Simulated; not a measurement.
**Al2Si3N: one candidate of a structure search**

The task: take a trial cell of Al2Si3N to zero force and stress.

Program: an electronic-structure code. Level of theory: DFT PBE, scalar-relativistic, plane waves, PAW. These are calculated values, not measurements.

2 further runs of the same task are left out: 1 that didn't finish, 1 set aside as unsound or not needed.

### Step 1. The system as given

The structure is trigonal, space group R-3m (No. 166). The conventional cell has a = 5.103 Å, b = 5.103 Å, c = 12.104 Å, α = 90.00°, β = 90.00°, γ = 120.00°. Al (site symmetry 3m) has 9 Si at 2.91 to 2.97 Å and 3 N at 2.99 Å and 4 Al at 3.06 to 3.10 Å in its first shell of neighbours. Around Si (site symmetry 2/m) lie 2 N at 2.50 Å and 4 Si at 2.55 Å and 6 Al at 2.91 to 2.97 Å. N (site symmetry -3m) has 6 Si at 2.50 Å and 6 Al at 2.99 Å in its first shell of neighbours.

Coordinates:

```cif
data_structure
_symmetry_space_group_name_H-M 'P 1'
_symmetry_Int_Tables_number 1
_cell_length_a 4.9959
_cell_length_b 4.9959
_cell_length_c 4.9959
_cell_angle_alpha 61.426
_cell_angle_beta 61.426
_cell_angle_gamma 61.426
_cell_volume 90.99
loop_
_atom_site_label
_atom_site_type_symbol
_atom_site_fract_x
_atom_site_fract_y
_atom_site_fract_z
_atom_site_occupancy
Al1 Al 0.62629 0.62629 0.62629 1
Al2 Al 0.37371 0.37371 0.37371 1
Si1 Si 0.00000 0.50000 0.00000 1
Si2 Si 0.50000 0.00000 0.00000 1
Si3 Si 0.00000 0.00000 0.50000 1
N1 N 0.00000 0.00000 0.00000 1
```

The cell is invented: species swapped into a database cell of Lu2Al3Fe (R-3m, No. 166), with Al on the Lu sites, Si on the Al sites and N on the Fe sites. Lengths come from tabulated atomic sizes and are only a guess.

### Step 2. Probe: one point on a coarse mesh

input.yaml reads:

```yaml
crystal:
  lattice:
    - [2.55158295, 1.4731571, 4.03458961]
    - [-2.55158295, 1.4731571, 4.03458961]
    - [0.0, -2.9463142, 4.03458961]
  atoms:
    - { symbol: Al, position: [0.62629241, 0.62629241, 0.62629241] }
    - { symbol: Al, position: [0.37370759, 0.37370759, 0.37370759] }
    - { symbol: Si, position: [0.0, 0.5, 0.0] }
    - { symbol: Si, position: [0.5, 0.0, 0.0] }
    - { symbol: Si, position: [0.0, 0.0, 0.5] }
    - { symbol: "N", position: [0.0, 0.0, 0.0] }
basis:
  ecutwfc: 420
kpoints:
  mp_grid: { grid: [6, 6, 6] }
hamiltonian:
  xc: pbe
scf:
  occupations: { method: gaussian, width: 0.1 }
  lower_state_search: "off"
output:
  forces: true
  stress: true
  eigenvalues: true
```

Started as:

```console
> dft run input.yaml --threads 1 --pin off --max-ram 2560MiB --backend cpu --events-out ev --progress --plain --runs-dir out
```

Standard output, shortened:

```text
Warning: RAYON_NUM_THREADS=1 ignored (pool sized by the plan → 1); use --threads N
[...]
Pseudopotentials: kind: paw
Pseudopotential: Al, paw, valence charge 3, recommended cutoff 420 eV (normal), Al.paw
Pseudopotential: Si, paw, valence charge 4, recommended cutoff 420 eV (normal), Si.paw
Pseudopotential: N, paw, valence charge 5, recommended cutoff 420 eV (normal), N.paw
Functional definition: PBE
[...]
Crystal: 6 atoms, lattice volume = 90.993 Å³
Basis set: ecut = 420 eV, 1795 PW (Γ), exchange–correlation on 72×72×72 points (8 copies of the dense FFT grid, shifted against one another)
Bands: 18, of which v1, the nominal top of the filled ones, is band 12 counted from 1 (11 counted from 0)
Symmetry: 12 space group operations
[...]
--- Forces (eV/Å), atoms counted from 1 ---
  atom   1  Al    -0.00000000     0.00000000    -0.04093129
  atom   2  Al     0.00000000    -0.00000000     0.04093129
  atom   3  Si     0.00000000    -0.00000000     0.00000000
  atom   4  Si     0.00000000    -0.00000000    -0.00000000
  atom   5  Si    -0.00000000    -0.00000000    -0.00000000
  atom   6  N      0.00000000     0.00000000     0.00000000
[...]
--- Stress (GPa, compression-positive) ---
       -3.938661      -0.000000      -0.000000
       -0.000000      -3.938661       0.000000
       -0.000000       0.000000     -11.208524
  P = ⅓ Tr σ = -6.3619 GPa (-63.619 kbar)
--- Band table (eV; the first three rows and the last of 32) ---
  k-point 0: bands = ["-6.3212", "-1.9452", "1.6969", "3.4313", "3.4313", "3.5986", "3.6424", "3.6424", "4.7240", "5.8669", "5.8669", "7.2888", "8.3051", "8.3051", "8.5802", "11.3923", "12.0972", "12.0972"]
[...]
```

It took 3.5 s on 1 thread of Arm Neoverse V1, shared host; peak memory 0.35 GiB.

From the probe: pressure -6.4 GPa, largest force 0.04 eV/Å, gap on this mesh none (metal). A guess like this is first relaxed loosely on the coarse mesh.

### Step 3. Spin check on a coarse mesh

input.yaml, as its differences from that of step 2:

```diff
@@ -11,3 +11,3 @@
     - { symbol: Si, position: [0.0, 0.0, 0.5] }
-    - { symbol: "N", position: [0.0, 0.0, 0.0] }
+    - { symbol: "N", position: [0.0, 0.0, 0.0], spin: 1.0 }
 basis:
@@ -25 +25,4 @@
   eigenvalues: true
+  populations: true
+magnetization:
+  spin_polarized: true
```

Started as:

```console
> dft run input.yaml --threads 1 --pin off --max-ram 2560MiB --backend cpu --events-out ev --progress --plain --runs-dir out
```

Standard output, shortened:

```text
[...]
SCF converged after 16 iterations
Magnetization: -0.0000 μB (11.5000 up, 11.5000 down)
Absolute magnetization: 0.0000 μB (∫|ρ↑−ρ↓|, with the PAW one-centre terms)
Spin contamination: 0.0000 ħ² per cell (⟨S²⟩ above its minimum at these occupations)
[...]
--- Löwdin populations: 6 sites ---
  site symbol       q [e]    m [muB]
     0     Al      2.7644    -0.0000
     1     Al      2.7644    -0.0000
     2     Si      3.7860     0.0000
     3     Si      3.7860     0.0000
     4     Si      3.7860     0.0000
     5      N      5.6889    -0.0000
  spilling = 0.018439 (of n_electrons = 23.000000)
```

It took 15 s on 1 thread of Arm Neoverse V1, shared host; peak memory 0.39 GiB.

Site by site:

| atom | Löwdin electrons |
| --- | --- |
| Al1 | 2.76 |
| Al2 | 2.76 |
| Si3 | 3.79 |
| Si4 | 3.79 |
| Si5 | 3.79 |
| N6 | 5.69 |

The Löwdin counts miss 0.42 of the 23 electrons, which the atomic orbitals do not span, so they are no charges.

The same cell is solved with trial moments on N. The largest site moment that stays is 0.00 μB and the cell's total 0.00 μB. The workflow keeps spin only above 0.25 μB on a site, so the next run goes without spin.

[end of part 1 of 3]
